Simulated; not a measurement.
# MgAs (quartet): the correlation ladder at distance As1–Mg2 = 7.057 Å, cc-pVTZ, part 2 of 2

Gaussian basis; cc-pVTZ, core rule «outside noble gas», up to 19 orbitals frozen.

## 9. CASSCF and MRCISD+Q, 5 electrons in 5 orbitals

in.yaml reads:

```yaml
crystal:
  periodic: [false, false, false]
  atoms:
    - {symbol: As, position_ang: [0.000000, 0.000000, 0.000000]}
    - {symbol: Mg, position_ang: [0.000000, 0.000000, 7.057000]}
basis:
  gaussian: {orbitals: cc-pVTZ}
magnetization: {spin_polarized: false, initial_magnetization: 3}
correlation: {method: fic_mrcisd_q, electrons: outside_noble_gas, active_space: {window: {electrons: 5, orbitals: 5}}}
```

Launch:

```
$ dft run in.yaml --threads 1 --pin off --events-out ev --progress --plain --max-ram 2393MiB
```

The program printed, shortened:

```text
Functional definition: HF
  name "HF"
  cite "Fock, Z. Phys. 61, 126 (1930) doi:10.1007/BF01340294"
  parent pbe
[...]
475 factors; integrals over basis functions are off by at most 1.1e-3 eV
[...]
mean field -66228.41512332 eV, -2433.8493645498 hartree, gradient 3.9e-6 eV, S^2 3.750000; 0 other end points of the search recorded, 0 dependent functions left out
reference -66228.41512332 eV, -2433.8493645498 hartree; 24, 21 occupied and 53, 56 virtual orbitals, 475 factors
state -66228.75972184 eV, -2433.8620283118 hartree
contracted CI cycle   1: correlation 0.00000000 eV, 0.0000000000 hartree, residual 1.15e1 eV
contracted CI cycle   2: correlation -2.66261147 eV, -0.0978491666 hartree, residual 1.50e0 eV
contracted CI cycle   3: correlation -2.74677388 eV, -0.1009420783 hartree, residual 5.80e-1 eV
contracted CI cycle   4: correlation -2.75778416 eV, -0.1013466987 hartree, residual 1.96e-1 eV
[...]
contracted CI cycle   3: correlation -2.74678311 eV, -0.1009424175 hartree, residual 5.81e-1 eV
contracted CI cycle   4: correlation -2.75780022 eV, -0.1013472886 hartree, residual 1.96e-1 eV
contracted CI cycle   5: correlation -2.75870509 eV, -0.1013805423 hartree, residual 4.41e-2 eV
contracted CI cycle   6: correlation -2.75875053 eV, -0.1013822121 hartree, residual 1.05e-2 eV
contracted CI cycle   7: correlation -2.75875287 eV, -0.1013822980 hartree, residual 2.29e-3 eV
contracted CI cycle   8: correlation -2.75875300 eV, -0.1013823027 hartree, residual 6.51e-4 eV
contracted CI cycle   9: correlation -2.75875301 eV, -0.1013823031 hartree, residual 2.04e-4 eV
state -66228.75969155 eV, -2433.8620271987 hartree; corrected -66231.75270286 eV, -2433.9720183357 hartree
state -66228.75969155 eV, -2433.8620271987 hartree; corrected -66231.75270286 eV, -2433.9720183357 hartree
WARN: the results are in doubt because another end's mean lies 0.000 eV lower, and its corrected mean 0.000 eV higher
Total energy: -66231.75270286 eV, -2433.9720183357 hartree
In doubt: another end's mean lies 0.000 eV lower, and its corrected mean 0.000 eV higher
```

It took 20 s on 1 thread of Intel Xeon at 2.50GHz, shared host.

From the report: 11 determinants; active occupations 1.92, 1.00, 1.00, 1.00, 0.08. The program marks this result as in doubt; its last lines say why.

## 10. CASSCF and NEVPT2, 5 electrons in 5 orbitals

Changes to in.yaml since step 9:

```diff
@@ -8,2 +8,2 @@
 magnetization: {spin_polarized: false, initial_magnetization: 3}
-correlation: {method: fic_mrcisd_q, electrons: outside_noble_gas, active_space: {window: {electrons: 5, orbitals: 5}}}
+correlation: {method: sc_nevpt2, electrons: outside_noble_gas, active_space: {window: {electrons: 5, orbitals: 5}}}
```

Same command.

The program printed, shortened:

```text
Functional definition: HF
  name "HF"
  cite "Fock, Z. Phys. 61, 126 (1930) doi:10.1007/BF01340294"
  parent pbe
[...]
475 factors; integrals over basis functions are off by at most 1.1e-3 eV
[...]
mean field -66228.41512332 eV, -2433.8493645498 hartree, gradient 3.9e-6 eV, S^2 3.750000; 0 other end points of the search recorded, 0 dependent functions left out
reference -66228.41512332 eV, -2433.8493645498 hartree; 24, 21 occupied and 53, 56 virtual orbitals, 475 factors
state -66228.75972184 eV, -2433.8620283118 hartree
state -66228.75972184 eV, -2433.8620283118 hartree; corrected -66231.01917685 eV, -2433.9450617521 hartree
state -66228.75969155 eV, -2433.8620271987 hartree
state -66228.75969155 eV, -2433.8620271987 hartree; corrected -66231.01904981 eV, -2433.9450570834 hartree
state -66228.75972184 eV, -2433.8620283118 hartree; corrected -66231.01917685 eV, -2433.9450617521 hartree
[...]
Total energy: -66231.01917685 eV, -2433.9450617521 hartree
```

It took 17 s on 1 thread of Intel Xeon at 2.50GHz, shared host.

From the report: 12 determinants; active occupations 1.92, 1.00, 1.00, 1.00, 0.08.

## 11. CASSCF and MRCISD+Q, 7 electrons in 8 orbitals

in.yaml reads:

```yaml
crystal:
  periodic: [false, false, false]
  atoms:
    - {symbol: As, position_ang: [0.000000, 0.000000, 0.000000]}
    - {symbol: Mg, position_ang: [0.000000, 0.000000, 7.057000]}
basis:
  gaussian: {orbitals: cc-pVTZ}
magnetization: {spin_polarized: false, initial_magnetization: 3}
correlation: {method: fic_mrcisd_q, electrons: outside_noble_gas, active_space: {window: {electrons: 7, orbitals: 8}, shells: [{species: As, l: s, shell: 4}, {species: As, l: p, shell: 4}, {species: Mg, l: s, shell: 3}, {species: Mg, l: p, shell: 3}]}}
```

Same command.

The program printed, shortened:

```text
Functional definition: HF
  name "HF"
  cite "Fock, Z. Phys. 61, 126 (1930) doi:10.1007/BF01340294"
  parent pbe
[...]
719 factors; integrals over basis functions are off by at most 1.4e-7 eV
[...]
mean field -66228.41512904 eV, -2433.8493647599 hartree, gradient 1.7e-6 eV, S^2 3.750000; 0 other end points of the search recorded, 0 dependent functions left out
reference -66228.41512904 eV, -2433.8493647599 hartree; 24, 21 occupied and 53, 56 virtual orbitals, 719 factors
state -66229.26865147 eV, -2433.8807311310 hartree
contracted CI cycle   1: correlation 0.00000000 eV, 0.0000000000 hartree, residual 1.11e1 eV
contracted CI cycle   2: correlation -2.32021093 eV, -0.0852661788 hartree, residual 1.38e0 eV
contracted CI cycle   3: correlation -2.36439477 eV, -0.0868899053 hartree, residual 2.28e-1 eV
contracted CI cycle   4: correlation -2.36552929 eV, -0.0869315982 hartree, residual 4.29e-2 eV
contracted CI cycle   5: correlation -2.36557258 eV, -0.0869331887 hartree, residual 1.06e-2 eV
contracted CI cycle   6: correlation -2.36557487 eV, -0.0869332730 hartree, residual 2.27e-3 eV
contracted CI cycle   7: correlation -2.36557498 eV, -0.0869332769 hartree, residual 5.80e-4 eV
state -66229.26865147 eV, -2433.8807311310 hartree; corrected -66231.76805202 eV, -2433.9725824069 hartree
Total energy: -66231.76805202 eV, -2433.9725824069 hartree
Checks for a lower state left out: starts, orbital_swaps
```

Wall time 14 s (1 thread of Intel Xeon at 2.50GHz, shared host); peak memory 0.27 GiB.

From the report: 400 determinants; active occupations 2.00, 1.85, 1.00, 1.00, 1.00, 0.05, 0.05, 0.05.

## 12. CASSCF and NEVPT2, 7 electrons in 8 orbitals

in.yaml reads:

```yaml
crystal:
  periodic: [false, false, false]
  atoms:
    - {symbol: As, position_ang: [0.000000, 0.000000, 0.000000]}
    - {symbol: Mg, position_ang: [0.000000, 0.000000, 7.057000]}
basis:
  gaussian: {orbitals: cc-pVTZ}
magnetization: {spin_polarized: false, initial_magnetization: 3}
correlation: {method: sc_nevpt2, electrons: outside_noble_gas, active_space: {window: {electrons: 7, orbitals: 8}, shells: [{species: As, l: s, shell: 4}, {species: As, l: p, shell: 4}, {species: Mg, l: s, shell: 3}, {species: Mg, l: p, shell: 3}]}}
```

Launched as before.

The program printed:

```text
Functional definition: HF
  name "HF"
  cite "Fock, Z. Phys. 61, 126 (1930) doi:10.1007/BF01340294"
  parent pbe
  exchange = exact_x
  correlation = 0
719 factors; integrals over basis functions are off by at most 1.4e-7 eV
mean field evaluation 1: about -66228.1172 eV, gradient 4.1e0 eV
mean field evaluation 2: about -66228.1174 eV, gradient 4.1e0 eV
mean field evaluation 4: about -66228.4092 eV, gradient 6.7e-1 eV
mean field evaluation 8: about -66228.4136 eV, gradient 2.4e-1 eV
mean field -66228.41512904 eV, -2433.8493647599 hartree, gradient 1.7e-6 eV, S^2 3.750000; 0 other end points of the search recorded, 0 dependent functions left out
reference -66228.41512904 eV, -2433.8493647599 hartree; 24, 21 occupied and 53, 56 virtual orbitals, 719 factors
state -66229.26865147 eV, -2433.8807311310 hartree
state -66229.26865147 eV, -2433.8807311310 hartree; corrected -66231.25313600 eV, -2433.9536595921 hartree
Total energy: -66231.25313600 eV, -2433.9536595921 hartree
Checks for a lower state left out: starts, orbital_swaps
```

Run time: 9 s. Hardware: 1 thread of Intel Xeon at 2.50GHz, shared host.

From the report: 400 determinants; active occupations 2.00, 1.85, 1.00, 1.00, 1.00, 0.05, 0.05, 0.05.

## 13. Natural occupations

Natural occupations of the CASSCF valence state about the gap (report; correlated orbitals 1 to 8): 2.000, 1.849, 1.000, 1.000, 1.000, 0.050, 0.050, 0.050. The count of effectively unpaired electrons, Σ n²(2 − n)², is 3.11; a single determinant of this spin has 3.

## 14. The ladder

The yardstick is UCCSDT(Q), where the cluster series has nearly closed. Rows without a time come out of other runs: HF, MP2 and CCSD of CCSD(T), CCSDT of CCSDT(Q), CASSCF and MRCISD of the multireference runs. The times of RCCSD(T), UCCSD(T) include forces.

Differences are taken before rounding.

```tsv
method	energy from the lowest RHF (kJ/mol)	from UCCSDT(Q) (kJ/mol)	time
RHF	0.0	+326.1	
UHF	-2.9	+323.1	
RMP2	-250.9	+75.2	
UMP2	-252.4	+73.7	
CISD	-299.7	+26.4	24 s
RCCSD	-315.0	+11.1	
UCCSD	-316.9	+9.2	
RCCSD(T)	-322.6	+3.5	18 s
UCCSD(T)	-324.4	+1.7	44 s
BCCD(T)	-322.6	+3.5	11 s
RCCSDT	-324.1	+2.0	
UCCSDT	-325.9	+0.2	
RCCSDT(Q)	-324.3	+1.8	75 s
UCCSDT(Q)	-326.1	0	1.8 min
NEVPT2 pair	-251.3	+74.8	17 s
CASSCF valence	-82.4	+243.7	
NEVPT2 valence	-273.8	+52.3	9 s
MRCISD valence	-310.6	+15.5	
MRCISD+Q valence	-323.5	+2.6	14 s
```

Among the levels timed on like hardware and quicker than the yardstick, those that no quicker one beats, quickest first: NEVPT2 valence (9 s, +52.3 kJ/mol); BCCD(T) (11 s, +3.5 kJ/mol); MRCISD+Q valence (14 s, +2.6 kJ/mol); UCCSD(T) (44 s, +1.7 kJ/mol).


## 15. Outcome

The summary covers parts 1 to 2.

| quantity | value |
| --- | --- |
| UCCSDT(Q) below the RHF energy | -3.3796 eV |
| RMP2 from UCCSDT(Q) | +75.2 kJ/mol |
| UMP2 from UCCSDT(Q) | +73.7 kJ/mol |
| RCCSD from UCCSDT(Q) | +11.1 kJ/mol |
| RCCSD(T) from UCCSDT(Q) | +3.5 kJ/mol |
| UCCSD(T) from UCCSDT(Q) | +1.7 kJ/mol |
| RCCSDT(Q) from UCCSDT(Q) | +1.8 kJ/mol |
| NEVPT2 pair from UCCSDT(Q) | +74.8 kJ/mol |
| NEVPT2 valence from UCCSDT(Q) | +52.3 kJ/mol |
| MRCISD+Q valence from UCCSDT(Q) | +2.6 kJ/mol |
| levels within 1 kcal/mol (43 meV) | RCCSD(T), UCCSD(T), BCCD(T), RCCSDT, UCCSDT, RCCSDT(Q), MRCISD+Q valence |
| T1 diagnostic | 0.009 |
| effectively unpaired electrons | 3.11 |

RCCSD(T) lands +3.5 kJ/mol from the yardstick (1.1 % of the correlation energy). One determinant dominates. Of the multireference levels listed MRCISD+Q valence comes nearest in total energy (+2.6 kJ/mol), which doesn't show that its space is the better one. These misses are within one basis, not against nature; the frozen cores of restricted and unrestricted runs differ, which can shift their rows.

UCCSD(T) reaches 1.7 kJ/mol from the reference in 44 s, where UCCSDT(Q) took 1.8 min; the quickest level in the cost chart, NEVPT2 valence, takes 9 s and misses by 52.3 kJ/mol.
